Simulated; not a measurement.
# Ge on Cs (110)

The task, for Cs: find where and how strongly Ge adsorbs.

Program: an electronic-structure code. Level of theory: DFT PBE, scalar-relativistic, plane waves, PAW. These are calculated values, not measurements.

3 further runs of the same task are left out: 3 set aside as unsound or not needed.

## (1) The starting structure

It takes space group Cmme (No. 67, orthorhombic). Conventional cell: a = 7.652 Å, b = 7.980 Å, c = 20.826 Å, α = 90.00°, β = 90.00°, γ = 90.00°.

As a file:

```cif
data_structure
_symmetry_space_group_name_H-M 'Cmme'
_symmetry_Int_Tables_number 67
_cell_length_a 7.6524
_cell_length_b 7.9795
_cell_length_c 20.8262
_cell_angle_alpha 90.000
_cell_angle_beta 90.000
_cell_angle_gamma 90.000
_cell_volume 1271.69
loop_
_atom_site_label
_atom_site_type_symbol
_atom_site_symmetry_multiplicity
_atom_site_Wyckoff_symbol
_atom_site_fract_x
_atom_site_fract_y
_atom_site_fract_z
_atom_site_occupancy
Cs1 Cs 4 g 0.00000 0.75000 0.40814 1
```

Planes are indexed in the bulk's conventional cell (I4/mmm (No. 139)), a = 5.411 Å, b = 5.411 Å, c = 7.980 Å, α = 90.00°, β = 90.00°, γ = 90.00°.

It is a (110) slab, 3.8 Å thick as cut, with 17 Å of vacuum; its outer planes are Cs (top) and Cs (bottom). An earlier relaxation, lower half held, gave -11341.2789 eV, work function 2.09 eV.

## (2) Ge at the top (Cs) site

Contents of input.yaml:

```yaml
crystal:
  lattice:
    - [5.5279055559, 0.0, 0.0]
    - [0.231277572, 5.5230653192, 0.0]
    - [0.0, 0.0, 22.8261768948]
  atoms:
    - { symbol: Cs, position: [0.5, 0.5, 0.3723794852] }
    - { symbol: Cs, position: [0.0, 0.0, 0.5400018124] }
    - { symbol: Ge, position: [0.0, 0.0, 0.6994678508] }
basis:
  ecutwfc: 420
kpoints:
  mp_grid: { grid: [5, 5, 1] }
hamiltonian:
  xc: pbe
scf:
  occupations: { method: gaussian, width: 0.1 }
output:
  forces: true
  eigenvalues: true
relax:
  adjacent_minimum: "off"
  f_tol: 0.03
  max_steps: 70
  constraints: [{ sites: [0] }]
efield:
  axis: 3
  dipole_correction: true
  ramp_width: 0.04
```

Launch:

```bash
$ dft run input.yaml --threads 1 --pin off --max-ram 3072MiB --backend cpu --events-out ev --progress --plain --runs-dir out
```

What it wrote:

```text
Warning: RAYON_NUM_THREADS=1 ignored (pool sized by the plan → 1); use --threads N
Engine: dft, aarch64-unknown-linux-gnu
Pseudopotentials: kind: paw
Pseudopotential: Cs, paw, valence charge 9, recommended cutoff 420 eV (normal), Cs.paw
Pseudopotential: Ge, paw, valence charge 14, recommended cutoff 420 eV (normal), Ge.paw
Functional definition: PBE
  parameter kappa = 0.804
  parameter beta = 0.06672455060314922
  exchange = pbe_x(kappa = kappa, mu = beta*pi^2/3)
  correlation = pbe_c(beta = beta)
Crystal: 3 atoms, lattice volume = 696.906 Å³
Basis set: ecut = 420 eV, 13621 PW (Γ), exchange–correlation on 80×80×320 points (8 copies of the dense FFT grid, shifted against one another)
Bands: 20, of which v1, the nominal top of the filled ones, is band 16 counted from 1 (15 counted from 0)
Symmetry: 4 space group operations
Space group: Cmm2 (ITA 35), of the structure as read, at distance tolerance 8.9e-5 Å
k-points: 9 of 25
Non-local potential: Cs, projectors of the file, l = 0: 3, l = 1: 2, l = 2: 2, l = 3: 2
Non-local potential: Ge, projectors of the file, l = 0: 2, l = 1: 2, l = 2: 3, l = 3: 1
PAW form: soft (Blöchl's): semilocal exchange-correlation on the pseudo side does not see the compensation charge
PAW one-centre angular grid: Cs, 194 points (default); XC on 64 Gauss nodes
PAW one-centre angular grid: Ge, 590 points (default); XC on 64 Gauss nodes
Initial density: superposition of atomic densities (neutral atoms: chi_scale 0, normalization atom), corrected by the library's trained network
Initial wavefunctions: pseudopotential atomic-orbital guess
Functional: x = pbe(κ = 0.804, μ = 0.2195149727645171), c = pbe(β = 0.06672455060314922)
SCF iter   1: F=—  HF=-15634.370831 eV  |F-HF|=—  |Δ(HF+E_count)|=         —  Δρ=1.41e-2  dr2=4.61e1  ethr=1.77e-3  p=-0.669 e·Å  D=-1.74e-1 V/Å  ΔV_dip=3.96 eV  dr2_dipole=2.98e1  V_vac-E_F(+/−)=5.04/1.08 eV  ⟨swp⟩=9.7  Hψ=1171  notcnv=0
efield: sawtooth ramp at fractional position 0.0159 (placed from the atoms, in the widest stretch of the axis that holds none; the zero of the levels goes with the place), width 0.0400; the density the first Hamiltonian is built on has a dipole p = -0.669 e·Å; the dipole correction subtracts the counter field D = -1.74e-1 V/Å, which shifts the + side's vacuum level by +3.96 eV against the − side's; the planar-averaged density in the ramp window peaks in size at 2.6e-5 e/Å³
preconditioner: auto → LDOS  [metal: Δε(μ)=0.057 eV  Ē_g=1.102 eV  σ=0.100 eV  W_gap=0.30  n_scr=52 (ndim 8)  ℏωp=2.8 eV  f_vac=0.507  D(μ)=6.54/eV (n_scr^D=28)  β→1.0]
SCF iter   2: F=—  HF=-15636.265260 eV  |F-HF|=—  |Δ(HF+E_count)|=    1.89e0  Δρ=1.39e-2  dr2=2.88e1  ethr=1.77e-3  p=0.074 e·Å  D=1.91e-2 V/Å  ΔV_dip=-0.44 eV  dr2_dipole=1.54e1  V_vac-E_F(+/−)=3.82/4.26 eV  ⟨swp⟩=6.4  Hψ=482  notcnv=0  defer=3
SCF iter   3: F=—  HF=-15636.023488 eV  |F-HF|=—  |Δ(HF+E_count)|=   2.42e-1  Δρ=1.16e-2  dr2=2.54e1  ethr=1.77e-3  p=0.278 e·Å  D=7.23e-2 V/Å  ΔV_dip=-1.65 eV  dr2_dipole=1.51e1  V_vac-E_F(+/−)=4.01/5.66 eV  ⟨swp⟩=5.0  Hψ=376  notcnv=0
SCF iter   4: F=—  HF=-15633.784560 eV  |F-HF|=—  |Δ(HF+E_count)|=    2.24e0  Δρ=5.84e-3  dr2=1.02e1  ethr=1.77e-3  p=0.002 e·Å  D=6.02e-4 V/Å  ΔV_dip=-0.01 eV  dr2_dipole=6.75e0  V_vac-E_F(+/−)=4.33/4.35 eV  ⟨swp⟩=4.3  Hψ=374  notcnv=0
SCF iter   5: F=—  HF=-15633.164339 eV  |F-HF|=—  |Δ(HF+E_count)|=   6.20e-1  Δρ=3.39e-3  dr2=3.36e0  ethr=1.77e-3  p=-0.208 e·Å  D=-5.40e-2 V/Å  ΔV_dip=1.23 eV  dr2_dipole=2.34e0  V_vac-E_F(+/−)=4.36/3.13 eV  ⟨swp⟩=3.0  Hψ=304  notcnv=0
SCF iter   6: F=—  HF=-15633.001292 eV  |F-HF|=—  |Δ(HF+E_count)|=   1.63e-1  Δρ=1.17e-3  dr2=1.47e-1  ethr=1.77e-3  p=-0.369 e·Å  D=-9.58e-2 V/Å  ΔV_dip=2.19 eV  dr2_dipole=7.12e-2  V_vac-E_F(+/−)=4.43/2.24 eV  ⟨swp⟩=4.3  Hψ=310  notcnv=0  defer=1
SCF iter   7: F=—  HF=-15633.015364 eV  |F-HF|=—  |Δ(HF+E_count)|=   1.41e-2  Δρ=1.31e-3  dr2=5.09e-1  ethr=4.59e-4  p=-0.335 e·Å  D=-8.69e-2 V/Å  ΔV_dip=1.98 eV  dr2_dipole=3.47e-1  V_vac-E_F(+/−)=4.41/2.43 eV  ⟨swp⟩=1.2  Hψ=246  notcnv=0  recentre
SCF iter   8: F=—  HF=-15633.006224 eV  |F-HF|=—  |Δ(HF+E_count)|=   9.14e-3  Δρ=1.00e-3  dr2=3.12e-1  ethr=4.59e-4  p=-0.364 e·Å  D=-9.44e-2 V/Å  ΔV_dip=2.16 eV  dr2_dipole=2.06e-1  V_vac-E_F(+/−)=4.42/2.26 eV  ⟨swp⟩=1.0  Hψ=180  notcnv=0
SCF iter   9: F=—  HF=-15632.995724 eV  |F-HF|=—  |Δ(HF+E_count)|=   1.05e-2  Δρ=4.93e-4  dr2=2.11e-2  ethr=4.59e-4  p=-0.422 e·Å  D=-1.10e-1 V/Å  ΔV_dip=2.50 eV  dr2_dipole=1.48e-2  V_vac-E_F(+/−)=4.45/1.95 eV  ⟨swp⟩=1.0  Hψ=180  notcnv=0
SCF iter  10: F=—  HF=-15632.995235 eV  |F-HF|=—  |Δ(HF+E_count)|=   4.89e-4  Δρ=1.97e-4  dr2=6.59e-3  ethr=6.58e-5  p=-0.409 e·Å  D=-1.06e-1 V/Å  ΔV_dip=2.42 eV  dr2_dipole=1.18e-3  V_vac-E_F(+/−)=4.43/2.01 eV  ⟨swp⟩=1.2  Hψ=182  notcnv=0
SCF iter  11: F=—  HF=-15632.995277 eV  |F-HF|=—  |Δ(HF+E_count)|=   4.26e-5  Δρ=3.04e-4  dr2=1.07e-2  ethr=2.06e-5  p=-0.409 e·Å  D=-1.06e-1 V/Å  ΔV_dip=2.42 eV  dr2_dipole=6.93e-3  V_vac-E_F(+/−)=4.43/2.01 eV  ⟨swp⟩=1.3  Hψ=194  notcnv=0  recentre
SCF iter  12: F=—  HF=-15632.994940 eV  |F-HF|=—  |Δ(HF+E_count)|=   3.37e-4  Δρ=9.68e-5  dr2=1.97e-3  ethr=2.06e-5  p=-0.403 e·Å  D=-1.05e-1 V/Å  ΔV_dip=2.39 eV  dr2_dipole=8.76e-4  V_vac-E_F(+/−)=4.43/2.04 eV  ⟨swp⟩=1.0  Hψ=180  notcnv=0
SCF iter  13: F=—  HF=-15632.994882 eV  |F-HF|=—  |Δ(HF+E_count)|=   5.80e-5  Δρ=1.89e-5  dr2=5.43e-5  ethr=6.15e-6  p=-0.404 e·Å  D=-1.05e-1 V/Å  ΔV_dip=2.39 eV  dr2_dipole=1.79e-5  V_vac-E_F(+/−)=4.43/2.03 eV  ⟨swp⟩=1.1  Hψ=190  notcnv=0
SCF iter  14: F=-15632.994883 eV  HF=-15632.994884 eV  |F-HF|=7.41e-7  |Δ(HF+E_count)|=   1.66e-6  Δρ=1.02e-5  dr2=1.09e-6  ethr=7.03e-8  p=-0.404 e·Å  D=-1.05e-1 V/Å  ΔV_dip=2.39 eV  dr2_dipole=7.44e-9  V_vac-E_F(+/−)=4.43/2.04 eV  ⟨swp⟩=11.1  Hψ=1026  notcnv=0
WARN: efield: at this solve's end the planar-averaged density reaches 1.36e-5 e/Å³ inside the ramp window [0.9721, 0.0997] (bound 1e-5 e/Å³); by the running means of the window's planes the mean density over a ramp is at most 1.33e-5 e/Å³, which is held to the bound (the quickstart, § The vacuum guard, A window that rings); the window's nearer edge stands 6.22 Å from this solve's nearest atom along the axis. Its work functions, free energy, forces, stress, dipole, levels and responses can be off, and this figure does not tell by how much. A short vacuum, a low `basis.ecutwfc` or `basis.ecutrho_ratio` and negative occupations (`scf.occupations.method`) can put density there. See the manual's quickstart, § The vacuum guard
SCF 1 converged in 14 iterations: F = -15632.994883 eV  dr2 = 1.09e-6
relax step   1: F+E_penalty+E_count = -15632.99488306 eV  Δ(F+E_penalty+E_count) = +0.000e0 eV  max|allowed force component| = 1.479e-1 eV/Å  Δτ_max = 0.0000 Å  (14 SCF iters, dr2 threshold 2.25e-5 eV, accepted)
Initial density: handed on by an earlier stage of this run
Initial wavefunctions: those handed on with the density
iter 1 solved again at ethr=2.60e-6 eV; its pass at ethr=3.10e-3 eV (dr2=8.32e-4 eV) is discarded
SCF iter   1: F=—  HF=-15632.997220 eV  |F-HF|=—  |Δ(HF+E_count)|=         —  Δρ=8.62e-5  dr2=6.89e-4  ethr=2.60e-6  p=-0.404 e·Å  D=-1.05e-1 V/Å  ΔV_dip=2.39 eV  dr2_dipole=3.58e-4  V_vac-E_F(+/−)=4.43/2.04 eV  ⟨swp⟩=1.9  Hψ=606  notcnv=0
efield: sawtooth ramp at fractional position 0.0159 (handed on by an earlier solve), width 0.0400; the density the first Hamiltonian is built on has a dipole p = -0.404 e·Å; the dipole correction subtracts the counter field D = -1.05e-1 V/Å, which shifts the + side's vacuum level by +2.39 eV against the − side's; the planar-averaged density in the ramp window peaks in size at 1.4e-5 e/Å³
preconditioner: auto → LDOS  [metal: Δε(μ)=0.037 eV  Ē_g=0.871 eV  σ=0.100 eV  W_gap=0.21  n_scr=52 (ndim 8)  ℏωp=2.8 eV  f_vac=0.497  D(μ)=8.58/eV (n_scr^D=38)  β→1.0]
SCF iter   2: F=—  HF=-15632.997200 eV  |F-HF|=—  |Δ(HF+E_count)|=   1.98e-5  Δρ=4.66e-5  dr2=2.16e-5  ethr=2.15e-6  p=-0.404 e·Å  D=-1.05e-1 V/Å  ΔV_dip=2.40 eV  dr2_dipole=2.07e-7  V_vac-E_F(+/−)=4.43/2.04 eV  ⟨swp⟩=1.0  Hψ=180  notcnv=0
SCF iter   3: F=—  HF=-15632.997205 eV  |F-HF|=—  |Δ(HF+E_count)|=   4.73e-6  Δρ=2.75e-5  dr2=1.55e-5  ethr=4.27e-9  p=-0.404 e·Å  D=-1.05e-1 V/Å  ΔV_dip=2.39 eV  dr2_dipole=2.80e-6  V_vac-E_F(+/−)=4.43/2.04 eV  ⟨swp⟩=9.1  Hψ=956  notcnv=0
SCF iter   4: F=-15632.997203 eV  HF=-15632.997203 eV  |F-HF|=9.08e-8  |Δ(HF+E_count)|=   1.97e-6  Δρ=7.88e-6  dr2=1.14e-6  ethr=4.27e-9  p=-0.404 e·Å  D=-1.05e-1 V/Å  ΔV_dip=2.39 eV  dr2_dipole=1.37e-7  V_vac-E_F(+/−)=4.43/2.04 eV  ⟨swp⟩=4.7  Hψ=822  notcnv=0
WARN: efield: at this solve's end the planar-averaged density reaches 1.37e-5 e/Å³ inside the ramp window [0.9721, 0.0997] (bound 1e-5 e/Å³); by the running means of the window's planes the mean density over a ramp is at most 1.34e-5 e/Å³, which is held to the bound (the quickstart, § The vacuum guard, A window that rings); the window's nearer edge stands 6.22 Å from this solve's nearest atom along the axis. Its work functions, free energy, forces, stress, dipole, levels and responses can be off, and this figure does not tell by how much. A short vacuum, a low `basis.ecutwfc` or `basis.ecutrho_ratio` and negative occupations (`scf.occupations.method`) can put density there. See the manual's quickstart, § The vacuum guard
SCF 2 converged in 4 iterations: F = -15632.997203 eV  dr2 = 1.14e-6
relax step   2: F+E_penalty+E_count = -15632.99720311 eV  Δ(F+E_penalty+E_count) = -2.320e-3 eV  max|allowed force component| = 1.314e-1 eV/Å  Δτ_max = 0.0152 Å  (4 SCF iters, dr2 threshold 1.37e-6 eV, accepted)
SCF iter   1: F=—  HF=-15633.006322 eV  |F-HF|=—  |Δ(HF+E_count)|=         —  Δρ=7.64e-4  dr2=4.44e-2  ethr=1.63e-3  p=-0.404 e·Å  D=-1.05e-1 V/Å  ΔV_dip=2.39 eV  dr2_dipole=2.06e-2  V_vac-E_F(+/−)=4.45/2.06 eV  ⟨swp⟩=4.0  Hψ=549  notcnv=0
efield: sawtooth ramp at fractional position 0.0159 (handed on by an earlier solve), width 0.0400; the density the first Hamiltonian is built on has a dipole p = -0.404 e·Å; the dipole correction subtracts the counter field D = -1.05e-1 V/Å, which shifts the + side's vacuum level by +2.39 eV against the − side's; the planar-averaged density in the ramp window peaks in size at 1.4e-5 e/Å³
preconditioner: auto → LDOS  [metal: Δε(μ)=0.038 eV  Ē_g=0.881 eV  σ=0.100 eV  W_gap=0.21  n_scr=52 (ndim 8)  ℏωp=2.8 eV  f_vac=0.496  D(μ)=7.68/eV (n_scr^D=38)  β→1.0]
SCF iter   2: F=—  HF=-15633.004753 eV  |F-HF|=—  |Δ(HF+E_count)|=   1.57e-3  Δρ=4.30e-4  dr2=2.01e-3  ethr=1.39e-4  p=-0.407 e·Å  D=-1.06e-1 V/Å  ΔV_dip=2.41 eV  dr2_dipole=1.72e-4  V_vac-E_F(+/−)=4.45/2.04 eV  ⟨swp⟩=1.0  Hψ=252  notcnv=0
SCF iter   3: F=—  HF=-15633.005091 eV  |F-HF|=—  |Δ(HF+E_count)|=   3.38e-4  Δρ=1.57e-4  dr2=9.54e-4  ethr=6.28e-6  p=-0.406 e·Å  D=-1.05e-1 V/Å  ΔV_dip=2.41 eV  dr2_dipole=3.18e-4  V_vac-E_F(+/−)=4.45/2.04 eV  ⟨swp⟩=2.0  Hψ=219  notcnv=0
SCF iter   4: F=—  HF=-15633.005082 eV  |F-HF|=—  |Δ(HF+E_count)|=   9.59e-6  Δρ=6.78e-5  dr2=1.77e-4  ethr=2.98e-6  p=-0.405 e·Å  D=-1.05e-1 V/Å  ΔV_dip=2.40 eV  dr2_dipole=4.07e-5  V_vac-E_F(+/−)=4.44/2.04 eV  ⟨swp⟩=1.0  Hψ=180  notcnv=0
SCF iter   5: F=—  HF=-15633.005092 eV  |F-HF|=—  |Δ(HF+E_count)|=   1.01e-5  Δρ=3.60e-5  dr2=5.02e-5  ethr=5.53e-7  p=-0.405 e·Å  D=-1.05e-1 V/Å  ΔV_dip=2.40 eV  dr2_dipole=1.11e-5  V_vac-E_F(+/−)=4.44/2.04 eV  ⟨swp⟩=3.0  Hψ=336  notcnv=0
SCF iter   6: F=—  HF=-15633.005091 eV  |F-HF|=—  |Δ(HF+E_count)|=   7.83e-7  Δρ=1.11e-5  dr2=3.56e-6  ethr=1.57e-7  p=-0.404 e·Å  D=-1.05e-1 V/Å  ΔV_dip=2.40 eV  dr2_dipole=9.25e-7  V_vac-E_F(+/−)=4.44/2.04 eV  ⟨swp⟩=2.0  Hψ=324  notcnv=0
SCF iter   7: F=-15633.005092 eV  HF=-15633.005092 eV  |F-HF|=1.12e-7  |Δ(HF+E_count)|=   4.69e-7  Δρ=4.78e-6  dr2=3.30e-7  ethr=3.37e-9  p=-0.404 e·Å  D=-1.05e-1 V/Å  ΔV_dip=2.39 eV  dr2_dipole=1.61e-8  V_vac-E_F(+/−)=4.44/2.05 eV  ⟨swp⟩=7.9  Hψ=846  notcnv=0
WARN: efield: at this solve's end the planar-averaged density reaches 1.41e-5 e/Å³ inside the ramp window [0.9721, 0.0997] (bound 1e-5 e/Å³); by the running means of the window's planes the mean density over a ramp is at most 1.39e-5 e/Å³, which is held to the bound (the quickstart, § The vacuum guard, A window that rings); the window's nearer edge stands 6.22 Å from this solve's nearest atom along the axis. Its work functions, free energy, forces, stress, dipole, levels and responses can be off, and this figure does not tell by how much. A short vacuum, a low `basis.ecutwfc` or `basis.ecutrho_ratio` and negative occupations (`scf.occupations.method`) can put density there. See the manual's quickstart, § The vacuum guard
SCF 3 converged in 7 iterations: F = -15633.005092 eV  dr2 = 3.30e-7
relax step   3: F+E_penalty+E_count = -15633.00509155 eV  Δ(F+E_penalty+E_count) = -7.888e-3 eV  max|allowed force component| = 2.594e-2 eV/Å  Δτ_max = 0.1332 Å  (7 SCF iters, dr2 threshold 1.08e-6 eV, accepted)
[... 8 lines left out ...]
relax step   4: F+E_penalty+E_count = -15633.00509161 eV  Δ(F+E_penalty+E_count) = -6.338e-8 eV  max|allowed force component| = 2.588e-2 eV/Å  Δτ_max = 0.0000 Å  (3 SCF iters, accepted)
SCF iter   1: F=—  HF=-15633.005494 eV  |F-HF|=—  |Δ(HF+E_count)|=         —  Δρ=1.47e-4  dr2=1.12e-3  ethr=7.66e-5  p=-0.404 e·Å  D=-1.05e-1 V/Å  ΔV_dip=2.39 eV  dr2_dipole=5.86e-4  V_vac-E_F(+/−)=4.43/2.04 eV  ⟨swp⟩=2.0  Hψ=375  notcnv=0
efield: sawtooth ramp at fractional position 0.0159 (handed on by an earlier solve), width 0.0400; the density the first Hamiltonian is built on has a dipole p = -0.404 e·Å; the dipole correction subtracts the counter field D = -1.05e-1 V/Å, which shifts the + side's vacuum level by +2.39 eV against the − side's; the planar-averaged density in the ramp window peaks in size at 1.3e-5 e/Å³
preconditioner: auto → LDOS  [metal: Δε(μ)=0.047 eV  Ē_g=0.873 eV  σ=0.100 eV  W_gap=0.26  n_scr=52 (ndim 8)  ℏωp=2.8 eV  f_vac=0.495  D(μ)=8.17/eV (n_scr^D=38)  β→1.0]
SCF iter   2: F=—  HF=-15633.005480 eV  |F-HF|=—  |Δ(HF+E_count)|=   1.43e-5  Δρ=6.95e-5  dr2=2.55e-4  ethr=3.49e-6  p=-0.403 e·Å  D=-1.05e-1 V/Å  ΔV_dip=2.39 eV  dr2_dipole=9.92e-5  V_vac-E_F(+/−)=4.43/2.05 eV  ⟨swp⟩=1.0  Hψ=252  notcnv=0
SCF iter   3: F=—  HF=-15633.005466 eV  |F-HF|=—  |Δ(HF+E_count)|=   1.38e-5  Δρ=2.87e-5  dr2=2.68e-5  ethr=7.97e-7  p=-0.403 e·Å  D=-1.05e-1 V/Å  ΔV_dip=2.39 eV  dr2_dipole=2.30e-6  V_vac-E_F(+/−)=4.44/2.05 eV  ⟨swp⟩=1.7  Hψ=189  notcnv=0
SCF iter   4: F=—  HF=-15633.005450 eV  |F-HF|=—  |Δ(HF+E_count)|=   1.59e-5  Δρ=2.02e-5  dr2=7.09e-6  ethr=8.38e-8  p=-0.404 e·Å  D=-1.05e-1 V/Å  ΔV_dip=2.39 eV  dr2_dipole=5.05e-7  V_vac-E_F(+/−)=4.44/2.05 eV  ⟨swp⟩=2.0  Hψ=210  notcnv=0
SCF iter   5: F=—  HF=-15633.005450 eV  |F-HF|=—  |Δ(HF+E_count)|=   3.49e-7  Δρ=7.10e-6  dr2=4.50e-7  ethr=2.22e-8  p=-0.404 e·Å  D=-1.05e-1 V/Å  ΔV_dip=2.39 eV  dr2_dipole=1.95e-8  V_vac-E_F(+/−)=4.44/2.05 eV  ⟨swp⟩=2.0  Hψ=327  notcnv=0
SCF iter   6: F=-15633.005450 eV  HF=-15633.005451 eV  |F-HF|=5.91e-8  |Δ(HF+E_count)|=   4.06e-7  Δρ=2.45e-6  dr2=7.38e-8  ethr=3.13e-10  p=-0.404 e·Å  D=-1.05e-1 V/Å  ΔV_dip=2.39 eV  dr2_dipole=2.46e-8  V_vac-E_F(+/−)=4.44/2.05 eV  ⟨swp⟩=8.0  Hψ=821  notcnv=0
WARN: efield: at this solve's end the planar-averaged density reaches 1.26e-5 e/Å³ inside the ramp window [0.9721, 0.0997] (bound 1e-5 e/Å³); the window's nearer edge stands 6.19 Å from this solve's nearest atom along the axis. Its work functions, free energy, forces, stress, dipole, levels and responses can be off, and this figure does not tell by how much. A short vacuum, a low `basis.ecutwfc` or `basis.ecutrho_ratio` and negative occupations (`scf.occupations.method`) can put density there. See the manual's quickstart, § The vacuum guard
SCF 5 converged in 6 iterations: F = -15633.005450 eV  dr2 = 7.38e-8
relax step   5: F+E_penalty+E_count = -15633.00545049 eV  Δ(F+E_penalty+E_count) = -3.589e-4 eV  max|allowed force component| = 2.956e-3 eV/Å  Δτ_max = 0.0300 Å  (6 SCF iters, accepted)
SCF converged after 6 iterations
Free energy (F): -15633.005450 eV
Harris-Foulkes:  -15633.005451 eV  (|F-HF|=5.91e-8)
Internal energy: -15632.964891 eV  (E = F + TS)
E sigma→0 (E₀):  -15632.985171 eV
Entropy (-TS):   -0.040560 eV (-13.520 meV/atom)
Fermi energy:    -1.141536 eV
Dipole field:    D = -0.104979 V/Å  (p = -0.404310 e·Å, saw-weighted, corrected)
Work function:   Φ+ = 4.4404 eV   Φ− = 2.0440 eV
Levels:          The Fermi level and band energies are counted from a zero that moves with the ramp; work functions are not
Vacuum region:   at the solve's end the planar-averaged density reaches 1.26e-5 e/Å³ inside the ramp window [0.9721, 0.0997] (bound 1e-5 e/Å³)
--- Per-component energies (eV) ---
  E_band       = -525.111517
  E_kinetic    = 388.266829
  E_local      = -7509.925376  (includes V_loc(G=0)·N_el)
  E_nonlocal   = 473.847298
  E_hartree    = 3386.904182
  E_xc         = -417.499710
  E_vxc        = -308.197530  (∫ρ·V_xc dr)
  E_paw        = -12148.218366  (= ΣΔE_a)
  E_vpaw       = -345.177401  (= ΣTr[D̂ρ^β])
  E_aug_tail   = 0.000300  (compensation charges beyond the density's cutoff)
  E_efield     = 0.021222  (sawtooth field / dipole correction)
  E_vefield    = 2.281450  (∫n·V_field dr)
  E_ewald      = 193.638730
  E_smearing   = -0.040560  (= −TS)
  E_closure    = 0.000000  (closes the sum)
  Σ components = -15633.005450   (vs F -15633.005450, Δ=0.00e0)
--- Forces (eV/Å), atoms counted from 1 ---
  atom   1  Cs    -0.00000000     0.00000000    -0.00572226
  atom   2  Cs     0.00000000     0.00000000     0.00287911
  atom   3  Ge     0.00000000     0.00000000     0.00295591
  max |Σ_I F_I| component: 1.13e-4 eV/Å
--- Band table (eV; the first three rows and the last of 9) ---
  k-point 0: bands = ["-26.1749", "-26.1744", "-26.1256", "-26.1207", "-26.1074", "-25.2627", "-24.6124", "-12.0965", "-12.0188", "-12.0171", "-11.4408", "-11.4368", "-11.4282", "-8.6330", "-2.3168", "-1.3785", "-0.8496", "-0.6631", "-0.6340", "-0.1076"]
  k-point 1: bands = ["-26.1749", "-26.1744", "-26.1256", "-26.1207", "-26.1074", "-25.2621", "-24.6119", "-12.0943", "-12.0395", "-12.0162", "-11.4603", "-11.4370", "-11.4258", "-8.6207", "-2.0776", "-1.2712", "-0.9718", "-0.7000", "-0.6225", "0.0508"]
  k-point 2: bands = ["-26.1749", "-26.1744", "-26.1256", "-26.1207", "-26.1074", "-25.2612", "-24.6109", "-12.0908", "-12.0738", "-12.0133", "-11.4941", "-11.4344", "-11.4219", "-8.6006", "-1.4903", "-1.3614", "-1.0989", "-0.5799", "-0.4366", "-0.2741"]
  k-point 8: bands = ["-26.1749", "-26.1744", "-26.1256", "-26.1207", "-26.1074", "-25.2598", "-24.6094", "-12.0848", "-12.0689", "-12.0661", "-11.4887", "-11.4880", "-11.4162", "-8.5700", "-1.2156", "-1.2139", "-1.1174", "-0.5571", "-0.2403", "0.0498"]
--- Relaxed structure (5 steps of the walk, 5 accepted, 0 SCFs on fresh bases) ---
  F+E_penalty+E_count = -15633.00545049 eV   max|allowed force component| = 2.956e-3 eV/Å
  atoms:
    - { symbol: Cs, position: [0.5, 0.5, 0.3723794852000001] }
    - { symbol: Cs, position: [1.5790535680165484e-18, 2.760738593372109e-31, 0.5468906201550158] }
    - { symbol: Ge, position: [2.9386473144519812e-19, 5.127389340067572e-32, 0.7007498704109295] }
```

It took 62 s on 1 thread of an Arm CPU, shared host; peak memory 0.73 GiB.

Relaxation path:

```
step  energy from step 1 (eV/cell)  largest force component (eV/Å)
   1                        0.0000                          0.1479
   2                       -0.0023                          0.1314
   3                       -0.0102                          0.0259
   4                       -0.0102                          0.0259
   5                       -0.0106                          0.0030
```

Step 1 is the start.

A dipole layer in the vacuum cancels the field that periodic copies would set up if the slab's two faces differ.

Atoms 1, counted from 1, stay fixed.

This gives work function 4.44 eV (top face), 2.04 eV (bottom face); gap on the mesh 0.05 eV, too small against the smearing to count; dipole along +c -0.404 e·Å per cell.

(Part 1 of 3 ends here.)
